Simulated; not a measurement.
# HfO2: sliding across a plane

The task, for HfO2: slide the crystal rigidly across a (0 0 1) plane.

Method: DFT r2SCAN, scalar-relativistic, plane waves, PAW.

3 further runs of the same task are left out: 3 set aside as unsound or not needed. Runs told in other sessions of the task aren't counted.

**1. The structure to begin with**

It takes space group Fm-3m (No. 225, cubic). Conventional cell: a = 5.058 Å, b = 5.058 Å, c = 5.058 Å, α = 90.00°, β = 90.00°, γ = 90.00°. Hf (site symmetry m-3m) has 8 O at 2.19 Å in its first shell of neighbours. O (site symmetry -43m) is surrounded by 4 Hf at 2.19 Å.

Structure file:

```xyz
12
Lattice="-2.5292 -2.5292 0.0000 2.5292 -2.5292 0.0000 0.0000 0.0000 10.1166" Properties=species:S:1:pos:R:3 pbc="T T T"
Hf    0.0000    0.0000    5.0583
Hf    0.0000   -2.5292    7.5875
Hf    0.0000    0.0000    0.0000
Hf    0.0000   -2.5292    2.5292
O    -1.2646   -1.2646    1.2646
O     1.2646   -1.2646    3.7937
O    -1.2646   -1.2646    6.3229
O     1.2646   -1.2646    8.8521
O    -1.2646   -1.2646    3.7937
O     1.2646   -1.2646    6.3229
O    -1.2646   -1.2646    8.8521
O     1.2646   -1.2646    1.2646
```

It is built from the cell relaxed beforehand with the same method (10.79 Å³/atom).

**2. Zero of energy**

The cell is repeated 4 times, 12 atoms in all. Reference values: F = -67504.7623 eV; pressure 0.02 GPa; largest force 0.000 eV/Å; gap on the mesh 4.30 eV. It was computed beforehand with the settings of the runs below.

**3. Next: sliding across a plane**

The cut lies on the cell's a–b face, a (0 0 1) plane of area 12.79 Å², between layers 1.26 Å apart (Hf below, O above); the cell is 10.1 Å thick. Vector c is tilted by f times 1·a + 0·b (length 3.577 Å) with the atoms' Cartesian places fixed: one unrelaxed fault per cell.

**4. Point f = 0.200**

input.yaml

```yaml
crystal:
  lattice:
    - [-2.5291609878, -2.5291609878, 0.0]
    - [2.5291609878, -2.5291609878, 0.0]
    - [-0.5058321976, -0.5058321976, 10.1166439513]
  atoms:
    - { symbol: Hf, position: [-0.0875, 0.0, 0.4375] }
    - { symbol: Hf, position: [0.3625, 0.5, 0.6875] }
    - { symbol: Hf, position: [-0.1875, 0.0, 0.9375] }
    - { symbol: Hf, position: [0.4625, 0.5, 0.1875] }
    - { symbol: O, position: [0.4875, 0.0, 0.0625] }
    - { symbol: O, position: [-0.0625, 0.5, 0.3125] }
    - { symbol: O, position: [0.3875, 0.0, 0.5625] }
    - { symbol: O, position: [-0.1625, 0.5, 0.8125] }
    - { symbol: O, position: [0.4375, 0.0, 0.3125] }
    - { symbol: O, position: [-0.1125, 0.5, 0.5625] }
    - { symbol: O, position: [0.3375, 0.0, 0.8125] }
    - { symbol: O, position: [-0.0125, 0.5, 0.0625] }
basis:
  ecutwfc: 500
kpoints:
  mp_grid: { grid: [6, 6, 3] }
hamiltonian:
  xc: r2scan
scf:
  occupations: { method: gaussian, width: 0.05 }
output:
  forces: true
  stress: true
  eigenvalues: true
```

Launch:

```sh
$ dft run input.yaml --threads 2 --pin off --max-ram 5120MiB --backend cpu --events-out ev --progress --plain --runs-dir out
```

Standard output (excerpt; [...] marks lines left out):

```text
Warning: RAYON_NUM_THREADS=2 ignored (pool sized by the plan → 2); use --threads N
[...]
Pseudopotentials: kind: paw
Pseudopotential: Hf, paw, valence charge 26, recommended cutoff 500 eV (meta_gga), Hf.paw
Pseudopotential: O, paw, valence charge 6, recommended cutoff 500 eV (meta_gga), O.paw
Functional definition: r2SCAN
[...]
Crystal: 12 atoms, lattice volume = 129.425 Å³
Basis set: ecut = 500 eV, 3315 PW (Γ), exchange–correlation on 108×108×300 points (64 copies of the dense FFT grid, shifted against one another)
Bands: 92, of which v1, the nominal top of the filled ones, is band 76 counted from 1 (75 counted from 0)
Symmetry: 2 space group operations
Space group: Pm (ITA 6), of the structure as read, at distance tolerance 5.1e-5 Å
k-points: 40 of 108 (time reversal used)
[...]
SCF iter   1: F=—  HF=-67502.261480 eV  |F-HF|=—  |Δ(HF+E_count)|=         —  Δρ=1.17e-2  dr2=2.27e-1  dr2_τ=9.86e-1  ethr=1.77e-3  ⟨swp⟩=5.9  Hψ=11910  notcnv=0  defer=85
[...]
SCF iter   9: F=-67502.500070 eV  HF=-67502.500070 eV  |F-HF|=1.99e-8  |Δ(HF+E_count)|=   2.70e-8  Δρ=7.47e-6  dr2=6.45e-8  dr2_τ=8.82e-9  ethr=6.58e-11  ⟨swp⟩=8.8  Hψ=17588  notcnv=0
[...]
SCF converged after 9 iterations
Free energy (F): -67502.500070 eV
[...]
E sigma→0 (E₀):  -67502.500070 eV
Fermi energy:    17.871654 eV
[...]
--- Forces (eV/Å), atoms counted from 1 ---
  atom   1  Hf    -0.00111961    -0.00111961     0.50246814
  atom   2  Hf    -0.05571336    -0.05571336     0.64511151
  atom   3  Hf    -5.86264813    -5.86264813   -11.38159343
  atom   4  Hf     0.19032987     0.19032987     0.97566056
  atom   5  O      5.80137213     5.80137213    10.05269223
  atom   6  O      0.02571966     0.02571966     0.00344738
  atom   7  O      0.01660751     0.01660751    -0.27623560
  atom   8  O      0.32174112     0.32174112     0.40480532
[...]
--- Stress (GPa, compression-positive) ---
        7.537788       6.134634      11.573665
        6.134634       7.537788      11.573665
       11.573666      11.573666      15.232531
  P = ⅓ Tr σ = 10.1027 GPa (101.027 kbar)
--- Band table (eV; the first three rows and the last of 40) ---
[...]
```

Wall time 63 s (2 threads of Intel Xeon at 2.70GHz, shared host); peak memory 0.89 GiB.

**5. f = 0.400**

input.yaml

```yaml
crystal:
  lattice:
    - [-2.5291609878, -2.5291609878, 0.0]
    - [2.5291609878, -2.5291609878, 0.0]
    - [-1.0116643951, -1.0116643951, 10.1166439513]
  atoms:
    - { symbol: Hf, position: [-0.175, 0.0, 0.4375] }
    - { symbol: Hf, position: [0.225, 0.5, 0.6875] }
    - { symbol: Hf, position: [-0.375, 0.0, 0.9375] }
    - { symbol: Hf, position: [0.425, 0.5, 0.1875] }
    - { symbol: O, position: [0.475, 0.0, 0.0625] }
    - { symbol: O, position: [-0.125, 0.5, 0.3125] }
    - { symbol: O, position: [0.275, 0.0, 0.5625] }
    - { symbol: O, position: [-0.325, 0.5, 0.8125] }
    - { symbol: O, position: [0.375, 0.0, 0.3125] }
    - { symbol: O, position: [-0.225, 0.5, 0.5625] }
    - { symbol: O, position: [0.175, 0.0, 0.8125] }
    - { symbol: O, position: [-0.025, 0.5, 0.0625] }
basis:
  ecutwfc: 500
kpoints:
  mp_grid: { grid: [6, 6, 3] }
hamiltonian:
  xc: r2scan
scf:
  occupations: { method: gaussian, width: 0.05 }
output:
  forces: true
  stress: true
  eigenvalues: true
```

Launch:

```sh
$ dft run input.yaml --threads 2 --pin off --max-ram 5120MiB --backend cpu --events-out ev --progress --plain --runs-dir out
```

Standard output (excerpt; [...] marks lines left out):

```text
Warning: RAYON_NUM_THREADS=2 ignored (pool sized by the plan → 2); use --threads N
[...]
Pseudopotentials: kind: paw
Pseudopotential: Hf, paw, valence charge 26, recommended cutoff 500 eV (meta_gga), Hf.paw
Pseudopotential: O, paw, valence charge 6, recommended cutoff 500 eV (meta_gga), O.paw
Functional definition: r2SCAN
[...]
Crystal: 12 atoms, lattice volume = 129.425 Å³
Basis set: ecut = 500 eV, 3321 PW (Γ), exchange–correlation on 108×108×300 points (64 copies of the dense FFT grid, shifted against one another)
Bands: 92, of which v1, the nominal top of the filled ones, is band 76 counted from 1 (75 counted from 0)
Symmetry: 2 space group operations
Space group: Pm (ITA 6), of the structure as read, at distance tolerance 5.1e-5 Å
k-points: 40 of 108 (time reversal used)
[...]
SCF converged after 12 iterations
Free energy (F): -67489.184626 eV
[...]
E sigma→0 (E₀):  -67489.184626 eV
Fermi energy:    17.461299 eV
[...]
--- Forces (eV/Å), atoms counted from 1 ---
  atom   1  Hf    -0.00163196    -0.00163196     1.40661910
  atom   2  Hf    -0.04328863    -0.04328863     1.79495551
  atom   3  Hf   -14.66263149   -14.66263149   -77.88053323
  atom   4  Hf     0.12974105     0.12974105     3.02605436
  atom   5  O     14.52563099    14.52563099    72.92504602
  atom   6  O      0.02311154     0.02311154    -0.06256090
  atom   7  O      0.01335727     0.01335727    -0.74851201
  atom   8  O      0.26206610     0.26206610     0.81386712
[...]
--- Stress (GPa, compression-positive) ---
        8.222163       0.132116      25.308946
        0.132116       8.222163      25.308946
       25.308946      25.308946     115.641248
  P = ⅓ Tr σ = 44.0285 GPa (440.285 kbar)
--- Band table (eV; the first three rows and the last of 40) ---
[...]
```

It took 84 s on 2 threads of Intel Xeon at 2.70GHz, shared host; peak memory 0.88 GiB.

**6. Point f = 0.100**

input.yaml

```yaml
crystal:
  lattice:
    - [-2.5291609878, -2.5291609878, 0.0]
    - [2.5291609878, -2.5291609878, 0.0]
    - [-0.2529160988, -0.2529160988, 10.1166439513]
  atoms:
    - { symbol: Hf, position: [-0.04375, 0.0, 0.4375] }
    - { symbol: Hf, position: [0.43125, 0.5, 0.6875] }
    - { symbol: Hf, position: [-0.09375, 0.0, 0.9375] }
    - { symbol: Hf, position: [0.48125, 0.5, 0.1875] }
    - { symbol: O, position: [0.49375, 0.0, 0.0625] }
    - { symbol: O, position: [-0.03125, 0.5, 0.3125] }
    - { symbol: O, position: [0.44375, 0.0, 0.5625] }
    - { symbol: O, position: [-0.08125, 0.5, 0.8125] }
    - { symbol: O, position: [0.46875, 0.0, 0.3125] }
    - { symbol: O, position: [-0.05625, 0.5, 0.5625] }
    - { symbol: O, position: [0.41875, 0.0, 0.8125] }
    - { symbol: O, position: [-0.00625, 0.5, 0.0625] }
basis:
  ecutwfc: 500
kpoints:
  mp_grid: { grid: [6, 6, 3] }
hamiltonian:
  xc: r2scan
scf:
  occupations: { method: gaussian, width: 0.05 }
output:
  forces: true
  stress: true
  eigenvalues: true
```

Launch:

```sh
$ dft run input.yaml --threads 2 --pin off --max-ram 5120MiB --backend cpu --events-out ev --progress --plain --runs-dir out
```

Standard output (excerpt; [...] marks lines left out):

```text
[...]
SCF converged after 9 iterations
Free energy (F): -67504.406066 eV
[...]
E sigma→0 (E₀):  -67504.406066 eV
Fermi energy:    17.966453 eV
[...]
--- Forces (eV/Å), atoms counted from 1 ---
  atom   1  Hf    -0.00215394    -0.00215394     0.13307122
  atom   2  Hf    -0.03170432    -0.03170432     0.17127065
  atom   3  Hf    -1.34449108    -1.34449108    -2.00864420
  atom   4  Hf     0.09137339     0.09137339     0.23812260
  atom   5  O      1.41706345     1.41706345     1.74399871
  atom   6  O      0.01100831     0.01100831     0.00776222
  atom   7  O      0.01010129     0.01010129    -0.07553566
  atom   8  O      0.17838519     0.17838519     0.11557314
[...]
--- Stress (GPa, compression-positive) ---
        2.212949       1.890447       3.369433
        1.890447       2.212949       3.369433
        3.369432       3.369432       2.397590
  P = ⅓ Tr σ = 2.2745 GPa (22.745 kbar)
--- Band table (eV; the first three rows and the last of 40) ---
[...]
```

It took 60 s on 2 threads of Intel Xeon at 2.70GHz, shared host; peak memory 0.89 GiB.

**7. At f = 0.300**

input.yaml

```yaml
crystal:
  lattice:
    - [-2.5291609878, -2.5291609878, 0.0]
    - [2.5291609878, -2.5291609878, 0.0]
    - [-0.7587482963, -0.7587482963, 10.1166439513]
  atoms:
    - { symbol: Hf, position: [-0.13125, 0.0, 0.4375] }
    - { symbol: Hf, position: [0.29375, 0.5, 0.6875] }
    - { symbol: Hf, position: [-0.28125, 0.0, 0.9375] }
    - { symbol: Hf, position: [0.44375, 0.5, 0.1875] }
    - { symbol: O, position: [0.48125, 0.0, 0.0625] }
    - { symbol: O, position: [-0.09375, 0.5, 0.3125] }
    - { symbol: O, position: [0.33125, 0.0, 0.5625] }
    - { symbol: O, position: [-0.24375, 0.5, 0.8125] }
    - { symbol: O, position: [0.40625, 0.0, 0.3125] }
    - { symbol: O, position: [-0.16875, 0.5, 0.5625] }
    - { symbol: O, position: [0.25625, 0.0, 0.8125] }
    - { symbol: O, position: [-0.01875, 0.5, 0.0625] }
basis:
  ecutwfc: 500
kpoints:
  mp_grid: { grid: [6, 6, 3] }
hamiltonian:
  xc: r2scan
scf:
  occupations: { method: gaussian, width: 0.05 }
output:
  forces: true
  stress: true
  eigenvalues: true
```

Launch:

```sh
$ dft run input.yaml --threads 2 --pin off --max-ram 5120MiB --backend cpu --events-out ev --progress --plain --runs-dir out
```

Standard output (excerpt; [...] marks lines left out):

```text
Warning: RAYON_NUM_THREADS=2 ignored (pool sized by the plan → 2); use --threads N
[...]
Pseudopotentials: kind: paw
Pseudopotential: Hf, paw, valence charge 26, recommended cutoff 500 eV (meta_gga), Hf.paw
Pseudopotential: O, paw, valence charge 6, recommended cutoff 500 eV (meta_gga), O.paw
Functional definition: r2SCAN
[...]
Crystal: 12 atoms, lattice volume = 129.425 Å³
Basis set: ecut = 500 eV, 3305 PW (Γ), exchange–correlation on 108×108×300 points (64 copies of the dense FFT grid, shifted against one another)
Bands: 92, of which v1, the nominal top of the filled ones, is band 76 counted from 1 (75 counted from 0)
Symmetry: 2 space group operations
Space group: Pm (ITA 6), of the structure as read, at distance tolerance 5.1e-5 Å
k-points: 40 of 108 (time reversal used)
[...]
SCF converged after 11 iterations
Free energy (F): -67497.275617 eV
[...]
E sigma→0 (E₀):  -67497.275617 eV
Fermi energy:    17.657865 eV
[...]
--- Forces (eV/Å), atoms counted from 1 ---
  atom   1  Hf    -0.00045428    -0.00045428     0.97654305
  atom   2  Hf    -0.06329416    -0.06329416     1.25089983
  atom   3  Hf   -13.29152566   -13.29152566   -36.27586434
  atom   4  Hf     0.22293132     0.22293132     2.06098544
  atom   5  O     13.11449065    13.11449065    33.10028276
  atom   6  O      0.03368948     0.03368948    -0.02531691
  atom   7  O      0.01931941     0.01931941    -0.52332974
  atom   8  O      0.37244552     0.37244552     0.68835758
[...]
--- Stress (GPa, compression-positive) ---
       11.360381       7.172816      23.965237
        7.172816      11.360381      23.965237
       23.965233      23.965233      52.231570
  P = ⅓ Tr σ = 24.9841 GPa (249.841 kbar)
--- Band table (eV; the first three rows and the last of 40) ---
[...]
```

Run time: 68 s. Hardware: 2 threads of Intel Xeon at 2.70GHz, shared host; peak memory 0.88 GiB.

**8. f = 0.500**

input.yaml

```yaml
crystal:
  lattice:
    - [-2.5291609878, -2.5291609878, 0.0]
    - [2.5291609878, -2.5291609878, 0.0]
    - [-1.2645804939, -1.2645804939, 10.1166439513]
  atoms:
    - { symbol: Hf, position: [-0.21875, 0.0, 0.4375] }
    - { symbol: Hf, position: [0.15625, 0.5, 0.6875] }
    - { symbol: Hf, position: [-0.46875, 0.0, 0.9375] }
    - { symbol: Hf, position: [0.40625, 0.5, 0.1875] }
    - { symbol: O, position: [0.46875, 0.0, 0.0625] }
    - { symbol: O, position: [-0.15625, 0.5, 0.3125] }
    - { symbol: O, position: [0.21875, 0.0, 0.5625] }
    - { symbol: O, position: [-0.40625, 0.5, 0.8125] }
    - { symbol: O, position: [0.34375, 0.0, 0.3125] }
    - { symbol: O, position: [-0.28125, 0.5, 0.5625] }
    - { symbol: O, position: [0.09375, 0.0, 0.8125] }
    - { symbol: O, position: [-0.03125, 0.5, 0.0625] }
basis:
  ecutwfc: 500
kpoints:
  mp_grid: { grid: [6, 6, 3] }
hamiltonian:
  xc: r2scan
scf:
  occupations: { method: gaussian, width: 0.05 }
output:
  forces: true
  stress: true
  eigenvalues: true
```

Launch:

```sh
$ dft run input.yaml --threads 2 --pin off --max-ram 5120MiB --backend cpu --events-out ev --progress --plain --runs-dir out
```

Standard output (excerpt; [...] marks lines left out):

```text
[...]
SCF converged after 12 iterations
Free energy (F): -67484.741374 eV
[...]
E sigma→0 (E₀):  -67484.741374 eV
Fermi energy:    17.393998 eV
[...]
--- Forces (eV/Å), atoms counted from 1 ---
  atom   1  Hf     0.00000151     0.00000151     1.60095409
  atom   2  Hf     0.00000117     0.00000117     2.03703037
  atom   3  Hf    -0.00000881    -0.00000881  -101.38538254
  atom   4  Hf    -0.00000355    -0.00000355     3.38274255
  atom   5  O      0.00000365     0.00000365    95.77123547
  atom   6  O      0.00000624     0.00000624    -0.07863732
  atom   7  O     -0.00000596    -0.00000596    -0.85682244
  atom   8  O      0.00000107     0.00000107     0.81329832
[...]
--- Stress (GPa, compression-positive) ---
        3.804661      -6.271976      -0.000020
       -6.271976       3.804661      -0.000020
       -0.000020      -0.000020     151.676034
  P = ⅓ Tr σ = 53.0951 GPa (530.951 kbar)
--- Band table (eV; the first three rows and the last of 40) ---
[...]
```

It took 77 s on 2 threads of Intel Xeon at 2.70GHz, shared host; peak memory 0.89 GiB.

**9. The scan collected**

Collected from the runs (energy zero: the undisturbed cell):

| f | γ (mJ/m²) | shear traction (GPa) | gap on the mesh (eV) |
| --- | --- | --- | --- |
| 0.000 | 0 | 0.0 | 4.30 |
| 0.100 | 446 | 30.0 | 4.32 |
| 0.200 | 2833 | 115.7 | 3.96 |
| 0.300 | 9376 | 251.5 | 3.20 |
| 0.400 | 19509 | 271.9 | 2.45 |
| 0.500 | 25073 | 0.0 | 2.14 |

Not run, since symmetry makes them alike: 0.600 repeats 0.400, 0.800 repeats 0.200, 0.700 repeats 0.300, 0.900 repeats 0.100. Energy, pressure and gap are the same there.

**10. Results**

| quantity | value |
| --- | --- |
| highest fault energy sampled | 25073 mJ/m² at f = 0.500 |
| largest shear traction sampled | 271.9 GPa |

**Reading.** The highest point computed is 25073 mJ/m², at f = 0.500; the true top can lie between points. The values are for rigid blocks: relaxation normal to the plane would bring them down. The gap on the mesh stays between 2.14 and 4.32 eV. These runs have no spin-orbit coupling; with Hf it would split and shift bands. Where forces pass 15 eV/Å atoms stand far too close, the PAW spheres overlap strongly and those numbers are rough.
